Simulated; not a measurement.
# LiBr+ (doublet): wave-function methods side by side at distance Br1–Li2 = 4.070 Å, cc-pVDZ, part 2 of 2

Gaussian basis; cc-pVDZ, core rule «outside noble gas», up to 15 orbitals frozen. Earlier steps stand in the parts before.

### 8 CCSDT(Q) on UHF

in.yaml

```yaml
crystal:
  periodic: [false, false, false]
  atoms:
    - {symbol: Br, position_ang: [0.000000, 0.000000, 0.000000]}
    - {symbol: Li, position_ang: [0.000000, 0.000000, 4.070000]}
basis:
  gaussian: {orbitals: cc-pVDZ}
total_charge: 1
magnetization: {spin_polarized: true, initial_magnetization: 1}
correlation: {method: ccsdt_q, electrons: outside_noble_gas}
```

The run is started by

```sh
dft run in.yaml --threads 1 --pin off --events-out ev --progress --plain --max-ram 2393MiB
```

Standard output, cut to the lines that bear on the results:

```text
Functional definition: HF
  name "HF"
  cite "Fock, Z. Phys. 61, 126 (1930) doi:10.1007/BF01340294"
  parent pbe
[...]
731 factors; integrals over basis functions are off by at most 1.9e-7 eV
[...]
mean field -70194.79080725 eV, -2579.6109824283 hartree, gradient 3.0e-6 eV, S^2 0.755922; 9 other end points of the search recorded, 0 dependent functions left out
determinant -70194.79080725 eV, -2579.6109824283 hartree, with singles and doubles -70197.70598927 eV, -2579.7181133916 hartree
determinant -70194.55743137 eV, -2579.6024060228 hartree, with singles and doubles -70197.47552437 eV, -2579.7096439629 hartree
determinant -70194.79080725 eV, -2579.6109824283 hartree, with singles and doubles -70197.70826095 eV, -2579.7181968742 hartree
determinant -70194.55743137 eV, -2579.6024060228 hartree, with singles and doubles -70197.47773662 eV, -2579.7097252616 hartree
15 core orbitals not correlated: weight in the atoms' cores, before any rotation towards them, 1.000 or more for the frozen orbitals, at most 0.000 for the correlated occupied ones
reference -70194.79080725 eV, -2579.6109824283 hartree; 4, 3 occupied and 22, 23 virtual orbitals, 731 factors
second order -2.52900298 eV of doubles, -0.00000000 eV of singles
cycle   1  -2.84018683 eV  change   -3.1e-1 eV  update   3.4e-2
[...]
cycle  18  -2.94756249 eV  change   -5.7e-8 eV  update   1.8e-7
perturbative correction -0.00373896 eV, -0.0001374042 hartree
Total energy: -70197.74210870 eV, -2579.7194407561 hartree
```

Wall time 6.5 s (1 thread of Arm Neoverse V1, shared host).

From the report: ⟨S²⟩ of the determinant 0.756 (pure doublet: 0.75); correlation -2.9513 eV; T1 0.006; largest double amplitude 0.05.

### 9 CASSCF and MRCISD+Q, 3 electrons in 3 orbitals

in.yaml

```yaml
crystal:
  periodic: [false, false, false]
  atoms:
    - {symbol: Br, position_ang: [0.000000, 0.000000, 0.000000]}
    - {symbol: Li, position_ang: [0.000000, 0.000000, 4.070000]}
basis:
  gaussian: {orbitals: cc-pVDZ}
total_charge: 1
magnetization: {spin_polarized: false, initial_magnetization: 1}
correlation: {method: fic_mrcisd_q, electrons: outside_noble_gas, active_space: {window: {electrons: 3, orbitals: 3}}}
```

Same command.

Standard output, cut to the lines that bear on the results:

```text
Functional definition: HF
  name "HF"
  cite "Fock, Z. Phys. 61, 126 (1930) doi:10.1007/BF01340294"
  parent pbe
[...]
445 factors; integrals over basis functions are off by at most 5.1e-4 eV
[...]
mean field -70194.69506388 eV, -2579.6074639242 hartree, gradient 4.4e-6 eV, S^2 0.750000; 9 other end points of the search recorded, 0 dependent functions left out
reference -70194.69506388 eV, -2579.6074639242 hartree; 19, 18 occupied and 22, 23 virtual orbitals, 445 factors
state -70194.95157213 eV, -2579.6168904286 hartree
contracted CI cycle   1: correlation 0.00000000 eV, 0.0000000000 hartree, residual 1.27e1 eV
contracted CI cycle   2: correlation -2.64451375 eV, -0.0971840876 hartree, residual 1.38e0 eV
contracted CI cycle   3: correlation -2.67975528 eV, -0.0984791900 hartree, residual 2.39e-1 eV
[...]
state -70194.86070321 eV, -2579.6135510574 hartree
contracted CI cycle   1: correlation 0.00000000 eV, 0.0000000000 hartree, residual 1.28e1 eV
contracted CI cycle   2: correlation -2.69309810 eV, -0.0989695298 hartree, residual 1.82e0 eV
contracted CI cycle   3: correlation -2.75797636 eV, -0.1013537618 hartree, residual 3.92e-1 eV
contracted CI cycle   4: correlation -2.76121742 eV, -0.1014728687 hartree, residual 8.42e-2 eV
contracted CI cycle   5: correlation -2.76138009 eV, -0.1014788467 hartree, residual 2.47e-2 eV
contracted CI cycle   6: correlation -2.76139586 eV, -0.1014794259 hartree, residual 8.35e-3 eV
contracted CI cycle   7: correlation -2.76139768 eV, -0.1014794929 hartree, residual 3.10e-3 eV
contracted CI cycle   8: correlation -2.76139788 eV, -0.1014795005 hartree, residual 1.07e-3 eV
state -70194.86070321 eV, -2579.6135510574 hartree; corrected -70197.75526724 eV, -2579.7199243236 hartree
state -70194.95157213 eV, -2579.6168904286 hartree; corrected -70197.75768192 eV, -2579.7200130615 hartree
Total energy: -70197.75768192 eV, -2579.7200130615 hartree
```

Run time: 3.5 s. Hardware: 1 thread of Arm Neoverse V1, shared host.

From the report: 5 determinants; active occupations 1.99, 1.00, 0.01.

### 10 CASSCF and NEVPT2, 3 electrons in 3 orbitals

Edit in.yaml of step 9 so:

```diff
@@ -9,2 +9,2 @@
 magnetization: {spin_polarized: false, initial_magnetization: 1}
-correlation: {method: fic_mrcisd_q, electrons: outside_noble_gas, active_space: {window: {electrons: 3, orbitals: 3}}}
+correlation: {method: sc_nevpt2, electrons: outside_noble_gas, active_space: {window: {electrons: 3, orbitals: 3}}}
```

Same command.

Standard output, cut to the lines that bear on the results:

```text
Functional definition: HF
  name "HF"
  cite "Fock, Z. Phys. 61, 126 (1930) doi:10.1007/BF01340294"
  parent pbe
[...]
445 factors; integrals over basis functions are off by at most 5.1e-4 eV
[...]
mean field -70194.69506388 eV, -2579.6074639242 hartree, gradient 4.4e-6 eV, S^2 0.750000; 9 other end points of the search recorded, 0 dependent functions left out
reference -70194.69506388 eV, -2579.6074639242 hartree; 19, 18 occupied and 22, 23 virtual orbitals, 445 factors
state -70194.95157213 eV, -2579.6168904286 hartree
state -70194.95157213 eV, -2579.6168904286 hartree; corrected -70197.37297006 eV, -2579.7058751614 hartree
state -70194.85867251 eV, -2579.6134764307 hartree
state -70194.85867251 eV, -2579.6134764307 hartree; corrected -70197.36048700 eV, -2579.7054164174 hartree
state -70194.95157213 eV, -2579.6168904286 hartree; corrected -70197.37297006 eV, -2579.7058751614 hartree
state -70194.86070321 eV, -2579.6135510574 hartree
state -70194.86070321 eV, -2579.6135510574 hartree; corrected -70197.35756422 eV, -2579.7053090073 hartree
state -70194.95157213 eV, -2579.6168904286 hartree; corrected -70197.37297006 eV, -2579.7058751614 hartree
Total energy: -70197.37297006 eV, -2579.7058751614 hartree
```

Wall time 3 s (1 thread of Arm Neoverse V1, shared host).

From the report: 5 determinants; active occupations 1.99, 1.00, 0.01.

### 11 Full CI

Edit in.yaml of step 10 so:

```diff
@@ -9,2 +9,2 @@
 magnetization: {spin_polarized: false, initial_magnetization: 1}
-correlation: {method: sc_nevpt2, electrons: outside_noble_gas, active_space: {window: {electrons: 3, orbitals: 3}}}
+correlation: {method: fci, electrons: outside_noble_gas}
```

Launched as before.

Standard output, cut to the lines that bear on the results:

```text
Functional definition: HF
  name "HF"
  cite "Fock, Z. Phys. 61, 126 (1930) doi:10.1007/BF01340294"
  parent pbe
[...]
731 factors; integrals over basis functions are off by at most 1.9e-7 eV
[...]
mean field -70194.69506438 eV, -2579.6074639426 hartree, gradient 1.9e-6 eV, S^2 0.750000; 9 other end points of the search recorded, 0 dependent functions left out
[...]
determinant -70194.69506438 eV, -2579.6074639426 hartree, with singles and doubles -70197.70124315 eV, -2579.7179389749 hartree
determinant -70194.46419096 eV, -2579.5989795009 hartree, with singles and doubles -70197.47142244 eV, -2579.7094932196 hartree
determinant -70194.69506438 eV, -2579.6074639426 hartree, with singles and doubles -70197.70386966 eV, -2579.7180354973 hartree
determinant -70194.46419096 eV, -2579.5989795009 hartree, with singles and doubles -70197.47342828 eV, -2579.7095669327 hartree
15 core orbitals not correlated: weight in the atoms' cores, before any rotation towards them, 1.000 or more for the frozen orbitals, at most 0.000 for the correlated occupied ones
reference -70194.69506438 eV, -2579.6074639426 hartree; 4, 3 occupied and 22, 23 virtual orbitals, 731 factors
state -70197.74027524 eV, -2579.7193733779 hartree
Total energy: -70197.74027524 eV, -2579.7193733779 hartree
```

Run time: 1.8 min. Hardware: 1 thread of Arm Neoverse V1, shared host; peak memory 0.97 GiB.

From the report: 9,717,824 determinants, symmetry B2.

### 12 Natural occupations

Natural occupations of the FCI state about the gap (report; correlated orbitals 1 to 10): 1.977, 1.965, 1.964, 0.996, 0.015, 0.015, 0.013, 0.013, 0.013, 0.010. The count of effectively unpaired electrons, Σ n²(2 − n)², is 1.02; a single determinant of this spin has 1.

### 13 Misses and costs

The yardstick is full CI for this spin, exact in this basis with these frozen cores. Rows without a time come out of other runs: HF, MP2 and CCSD of CCSD(T), CCSDT of CCSDT(Q), CASSCF and MRCISD of the multireference runs.

```tsv
method	energy from the lowest RHF (meV)	from FCI (meV)	time
RHF	0.0	+3045.2	
UHF	-95.7	+2949.5	
RMP2	-2637.8	+407.4	
UMP2	-2624.7	+420.5	
CISD	-2921.4	+123.8	1.4 s
RCCSD	-3009.0	+36.2	
UCCSD	-3013.2	+32.0	
RCCSD(T)	-3036.1	+9.1	2.5 s
UCCSD(T)	-3038.6	+6.6	2.2 s
BCCD(T)	-3036.3	+8.9	2.6 s
RCCSDT	-3041.1	+4.1	
UCCSDT	-3043.3	+1.9	
RCCSDT(Q)	-3044.9	+0.3	7.5 s
UCCSDT(Q)	-3047.0	-1.8	6.5 s
CASSCF pair	-256.5	+2788.7	
NEVPT2 pair	-2677.9	+367.3	3 s
MRCISD pair	-2937.4	+107.8	
MRCISD+Q pair	-3062.6	-17.4	3.5 s
FCI	-3045.2	0	1.8 min
```

Among the levels timed on like hardware and quicker than the yardstick, those that no quicker one beats, quickest first: CISD (1.4 s, +123.8 meV); UCCSD(T) (2.2 s, +6.6 meV); UCCSDT(Q) (6.5 s, -1.8 meV); RCCSDT(Q) (7.5 s, +0.3 meV).

### 14 Outcome

This closing draws on all 2 parts.

| quantity | value |
| --- | --- |
| FCI below the RHF energy | -3.0452 eV |
| RMP2 from FCI | +407.4 meV |
| UMP2 from FCI | +420.5 meV |
| RCCSD from FCI | +36.2 meV |
| RCCSD(T) from FCI | +9.1 meV |
| UCCSD(T) from FCI | +6.6 meV |
| RCCSDT(Q) from FCI | +0.3 meV |
| UCCSDT(Q) from FCI | -1.8 meV |
| NEVPT2 pair from FCI | +367.3 meV |
| MRCISD+Q pair from FCI | -17.4 meV |
| levels within 1 kcal/mol (43 meV) | RCCSD, UCCSD, RCCSD(T), UCCSD(T), BCCD(T), RCCSDT, UCCSDT, RCCSDT(Q), UCCSDT(Q), MRCISD+Q pair |
| T1 diagnostic | 0.012 |
| effectively unpaired electrons | 1.02 |

**Reading.** RCCSD(T) misses by +9.1 meV, 0.3 % of the correlation energy. MRCISD+Q pair falls below full CI: the +Q correction isn't variational, and the cores differ from full CI's. One determinant dominates. Of the multireference levels listed MRCISD+Q pair comes nearest in total energy (-17.4 meV), which doesn't show that its space is the better one. These misses are within one basis, not against nature; the frozen cores of restricted and unrestricted runs differ, which can shift their rows.

For cost: RCCSDT(Q) gets within 0.3 meV in 7.5 s, where FCI took 1.8 min; the quickest level in the cost chart, CISD, takes 1.4 s and misses by 123.8 meV.
